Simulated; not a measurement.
# NaHF2: response to strain, part 2 of 2

NaHF2 is deformed so: zz strain of +1 %. What stress and forces result, by LAPW, PAW and all-electron datasets made for the crystal?

DFT LDA; a database cell (COD). «Crystal datasets» are all-electron PAW datasets made for this crystal. Earlier steps stand in the parts before.

### Step 5. Datasets made for this crystal

File input.yaml:

```yaml
crystal:
  lattice:
    - [1.7284452171, 0.9979183114, 4.6852594058]
    - [-1.7284452171, 0.9979183114, 4.6852594058]
    - [0.0, -1.9958366228, 4.6852594058]
  atoms:
    - { symbol: Na, position: [0.0, 0.0, 0.0] }
    - { symbol: H, position: [0.5, 0.5, 0.5] }
    - { symbol: F, position: [0.41, 0.41, 0.41] }
    - { symbol: F, position: [0.59, 0.59, 0.59] }
kpoints:
  mp_grid: { grid: [10, 10, 10] }
scf:
  occupations: { method: fermi_dirac, width: 0.02 }
hamiltonian:
  xc: lda
  pseudopotentials: { kind: all_electron, datasets: crystal }
output:
  forces: true
  stress: true
  eigenvalues: true
  efg: { contact_densities: true }
```

The run is started by

```sh
dft run input.yaml --threads 1 --pin off --max-ram 4096MiB --backend cpu --events-out ev --progress --plain --runs-dir out
```

What it wrote:

```text
basis.fft_grid_basis auto: the FFT boxes are laid along the combinations [[1, 0, -1], [0, 1, -1], [0, 0, 1]] of the cell's own vectors, 3.457, 3.457 and 5.093 Å long. The dense box has 30×30×45 points. Along the cell's own vectors, as sized, it would have 45×45×45, 2.25 times as many. Of the 12 symmetry operations that the crystal satisfies within crystal.symmetry.tolerance (time reversal apart; of a slab, those that keep its plane) the dense box along the cell's own vectors carries 12, and the one as laid loses 8 of those. basis.fft_grid_basis: typed keeps the cell's own vectors: state it where this run's energies or levels are differenced outside the engine with another run's, or held beside a run that keeps those vectors.
hamiltonian.pseudopotentials.datasets: crystal makes datasets for this crystal and solves the spheres of its atoms anew in each pass: cutoff 640.0 eV, the density's 2560.0 eV; for an error of 0.50 meV an atom under PBE, 2.0 meV for the cell; an energy difference from a run of another recipe may be off by several times the error for the cell, under r2SCAN by more, where some 0.1 meV an atom stays at smaller errors; H in spheres of 0.466 Å, 1 of its electrons in bands; F in spheres of 0.794 Å, 7 of its electrons in bands; Na in spheres of 1.376 Å, 9 of its electrons in bands
Engine: dft
Pseudopotentials: kind: all_electron
Pseudopotential: Na, paw, valence charge 9, recommended cutoff 640 eV (normal), Koelling and Harmon's equation, gaussian nucleus
Pseudopotential: H, paw, valence charge 1, recommended cutoff 640 eV (normal), Koelling and Harmon's equation, gaussian nucleus
Pseudopotential: F, paw, valence charge 7, recommended cutoff 640 eV (normal), Koelling and Harmon's equation, gaussian nucleus
Functional definition: SPW92
  exchange = slater_x
  correlation = pw_c
Crystal: 4 atoms, lattice volume = 48.488 Å³
Basis set: ecut = 640 eV, 1813 PW (Γ), FFT grids on a1−a3, a2−a3, a3
Bands: 16, of which v1, the nominal top of the filled ones, is band 12 counted from 1 (11 counted from 0)
Symmetry: 12 space group operations
Space group: R-3m (ITA 166), of the structure as read, at distance tolerance 3.6e-5 Å
k-points: 116 of 1000
Non-local potential: Na, projectors of the file, l = 0: 2, l = 1: 2
Non-local potential: H, projectors of the file, l = 0: 1, l = 1: 1
Non-local potential: F, projectors of the file, l = 0: 1, l = 1: 2
PAW form: soft (Blöchl's): semilocal exchange-correlation on the pseudo side does not see the compensation charge
PAW one-centre angular grid: Na, 110 points (default); XC on its mesh's 2019 points in the sphere
PAW one-centre angular grid: H, 110 points (default); XC on its mesh's 1905 points in the sphere
PAW one-centre angular grid: F, 110 points (default); XC on its mesh's 1853 points in the sphere
Initial density: superposition of atomic densities (neutral atoms: chi_scale 0, normalization atom)
Initial wavefunctions: pseudopotential atomic-orbital guess
Functional: x = slater, c = lda
iter 1 solved again at ethr=1.62e-2 eV; its pass at ethr=1.00e-1 eV (dr2=3.90e0 eV) is discarded
SCF iter   1: F=—  HF=-9828.825357 eV  |F-HF|=—  |Δ(HF+E_count)|=         —  Δρ=9.06e-2  dr2=3.76e0  ethr=1.62e-2  ⟨swp⟩=2.2  Hψ=9924  notcnv=0
preconditioner: auto → none  [insulator: Δε(μ)=8.066 eV  Ē_g=22.262 eV  σ=0.020 eV  W_gap=1.00  n_scr=14 (ndim 8)  ℏωp=25.0 eV  f_vac=0.053  D(μ)=0.00/eV (n_scr^D=0)  ε∞_Penn≈2.3]
SCF iter   2: F=—  HF=-9827.828601 eV  |F-HF|=—  |Δ(HF+E_count)|=   9.97e-1  Δρ=6.25e-2  dr2=7.39e-1  ethr=1.56e-2  ⟨swp⟩=3.3  Hψ=4933  notcnv=0
iter 3 solved again at ethr=2.27e-4 eV; its pass at ethr=3.08e-3 eV (dr2=5.46e-2 eV) is discarded
SCF iter   3: F=—  HF=-9827.621503 eV  |F-HF|=—  |Δ(HF+E_count)|=   2.07e-1  Δρ=1.36e-2  dr2=5.46e-2  ethr=2.27e-4  ⟨swp⟩=2.4  Hψ=9316  notcnv=0  defer=13
SCF iter   4: F=—  HF=-9827.610040 eV  |F-HF|=—  |Δ(HF+E_count)|=   1.15e-2  Δρ=1.55e-3  dr2=7.24e-4  ethr=2.27e-4  ⟨swp⟩=2.1  Hψ=3722  notcnv=0  defer=6
SCF iter   5: F=—  HF=-9827.610713 eV  |F-HF|=—  |Δ(HF+E_count)|=   6.73e-4  Δρ=4.39e-4  dr2=4.26e-5  ethr=3.02e-6  ⟨swp⟩=3.4  Hψ=5266  notcnv=0  defer=18
SCF iter   6: F=—  HF=-9827.610714 eV  |F-HF|=—  |Δ(HF+E_count)|=   1.77e-6  Δρ=1.45e-4  dr2=2.47e-6  ethr=1.78e-7  ⟨swp⟩=3.0  Hψ=3923  notcnv=0  defer=4
SCF iter   7: F=—  HF=-9827.610717 eV  |F-HF|=—  |Δ(HF+E_count)|=   2.22e-6  Δρ=1.56e-5  dr2=7.58e-8  ethr=1.03e-8  ⟨swp⟩=2.9  Hψ=3448  notcnv=0  defer=3
SCF iter   8: F=-9827.610716 eV  HF=-9827.610717 eV  |F-HF|=8.81e-9  |Δ(HF+E_count)|=   6.21e-8  Δρ=6.07e-6  dr2=1.23e-8  ethr=3.16e-10  ⟨swp⟩=3.4  Hψ=4642  notcnv=0  defer=2
SCF 1 converged in 8 iterations: F = -9827.610717 eV  dr2 = 1.23e-8
  Residual-converged pass: ⟨swp⟩=3.4  Hψ=3627  notcnv=0  max |occ|·‖R‖ = 6.6e-6 eV (tolerance 6.7e-6 eV)  dr2=1.22e-8  dr2_onsite=8.57e-9  max |Δocc| = 0.0e0
SCF converged after 8 iterations
Free energy (F): -9827.610717 eV
Harris-Foulkes:  -9827.610717 eV  (|F-HF|=8.81e-9)
Internal energy: -9827.610717 eV  (E = F + TS)
E sigma→0 (E₀):  -9827.610717 eV
Past the cutoff: the bands carry plane waves up to 1.75 times it, of which those up to 1.5 times it add -0.000080 eV an atom, each by itself; the spheres take 0.000100 eV an atom off the energy for waves past 1.75 times it
By the cutoff:   a pressure is off by up to 0.006 GPa (1.2 times the spheres' own share and the shells' term, over an atom's volume, and 0.004 GPa: a bound that held against runs at twice the plane waves)
Past the cutoffs: a stress includes 0.0009 GPa for waves and charges beyond them, in addition to the slope of what the spheres take
In the spheres:  the bands' charges fall short by 9.8e-7 e at most (sound up to 1e-3)
Fermi energy:    0.876287 eV
--- Per-component energies (eV) ---
  The terms above E_closure are by the made datasets' own strengths, without shells solved beside the bands.
--- Forces (eV/Å), atoms counted from 1 ---
  atom   1  Na    -0.00000000     0.00000000     0.00000000
  atom   2  H     -0.00000000     0.00000000     0.00000000
  atom   3  F      0.00000000    -0.00000000     2.28323136
  atom   4  F      0.00000000     0.00000000    -2.28323136
  max |Σ_I F_I| component: 4.44e-16 eV/Å
--- Stress (GPa, compression-positive) ---
       -1.523546       0.000000      -0.000000
        0.000000      -1.523546       0.000000
       -0.000000       0.000000     -19.676585
  P = ⅓ Tr σ = -7.5746 GPa (-75.746 kbar)
--- PAW observables at the nuclei: V_zz in 10²¹ V/m², potentials from the cell's mean, atoms counted from 1 ---
  atom   1  Na V_zz =    +0.714380   η = 0.0000   by run symmetry: allowed
            electrostatic potential = -971.996534 V   contact ρ = 5839.196253 e/Å³
  atom   2  H  V_zz =    -0.261740   η = 0.0000   by run symmetry: allowed
            electrostatic potential = -30.950397 V   contact ρ = 1.706184 e/Å³
  atom   3  F  V_zz =   +11.766470   η = 0.0000   by run symmetry: allowed
            electrostatic potential = -729.600274 V   contact ρ = 3085.544992 e/Å³
  atom   4  F  V_zz =   +11.766470   η = 0.0000   by run symmetry: allowed
            electrostatic potential = -729.600274 V   contact ρ = 3085.544992 e/Å³
--- Band table (eV; the first three rows and the last of 116) ---
  k-point 0: bands = ["-47.8747", "-21.8715", "-21.3399", "-20.3596", "-20.3596", "-20.0816", "-6.6008", "-2.6092", "-2.6075", "-2.6075", "-2.5792", "-2.5792", "3.9906", "10.4267"]
  k-point 1: bands = ["-47.8741", "-21.8838", "-21.3195", "-20.3616", "-20.3396", "-20.1040", "-6.5626", "-2.8028", "-2.6600", "-2.6168", "-2.5949", "-2.5173", "4.2521", "10.5487"]
  k-point 2: bands = ["-47.8727", "-21.9144", "-21.2620", "-20.3670", "-20.2933", "-20.1623", "-6.4610", "-3.1340", "-2.7850", "-2.6418", "-2.6347", "-2.5116", "4.9476", "10.8420"]
  k-point 115: bands = ["-47.8746", "-21.8604", "-21.2672", "-20.3596", "-20.3596", "-20.2017", "-5.9396", "-3.6227", "-2.8790", "-2.8790", "-2.2921", "-2.2921", "5.7242", "7.4077"]
```

Wall time 31 s (1 thread of Arm Neoverse V2, shared host); peak memory 1.1 GiB.

This run gives: pressure -7.57 GPa; gap on the k mesh 6.28 eV; largest force 2.283 eV/Å; Vzz Na1 0.71 (η = 0.00), H2 -0.26 (η = 0.00), F3 11.77 (η = 0.00) (10²¹ V/m²).

### Step 6. Stress and forces compared

Stress (GPa, compression positive):

| method | xx | yy | zz | yz | xz | xy |
| --- | --- | --- | --- | --- | --- | --- |
| LAPW | -1.53 | -1.53 | -19.67 | 0.00 | 0.00 | 0.00 |
| PAW | -1.56 | -1.56 | -19.75 | 0.00 | 0.00 | 0.00 |
| crystal datasets | -1.52 | -1.52 | -19.68 | 0.00 | 0.00 | 0.00 |

Forces (eV/Å):

| atom | LAPW x | LAPW y | LAPW z | PAW x | PAW y | PAW z | crystal datasets x | crystal datasets y | crystal datasets z |
| --- | --- | --- | --- | --- | --- | --- | --- | --- | --- |
| Na1 | 0.000 | 0.000 | 0.000 | 0.000 | 0.000 | 0.000 | 0.000 | 0.000 | 0.000 |
| H2 | 0.000 | 0.000 | 0.000 | 0.000 | 0.000 | 0.000 | 0.000 | 0.000 | 0.000 |
| F3 | 0.000 | 0.000 | 2.283 | 0.000 | 0.000 | 2.290 | 0.000 | 0.000 | 2.283 |
| F4 | 0.000 | 0.000 | -2.283 | 0.000 | 0.000 | -2.290 | 0.000 | 0.000 | -2.283 |

| method | pressure (GPa) | gap on the k mesh (eV) | largest force (eV/Å) | Vzz Na1 (10²¹ V/m²) | Vzz H2 (10²¹ V/m²) | Vzz F3 (10²¹ V/m²) | SCF cycles, by the record's count |
| --- | --- | --- | --- | --- | --- | --- | --- |
| LAPW | -7.57 | 6.28 | 2.283 | – | – | – | 8 |
| PAW | -7.62 | 6.29 | 2.290 | 0.70 | -0.17 | 11.86 | 6 |
| crystal datasets | -7.57 | 6.28 | 2.283 | 0.71 | -0.26 | 11.77 | 8 |

### Step 7. Results

What follows sums up all 2 parts.

```
                                 quantity                                              value
                                 pressure  LAPW -7.57, PAW -7.62, crystal datasets -7.57 GPa
largest shear or deviatoric stress (LAPW)                                          12.10 GPa
```

**Reading.** The largest part of the stress beyond the pressure is 12.10 GPa in size, in the zz component; the atoms are carried along and not relaxed. No run of the undeformed cell stands beside it, so pressure and stress hold what the given cell had before the change, as far as its symmetry allows. PAW: stress within 0.09 GPa of LAPW, forces within 8 meV/Å. Crystal datasets: stress within 0.01 GPa of LAPW, forces within 1 meV/Å.
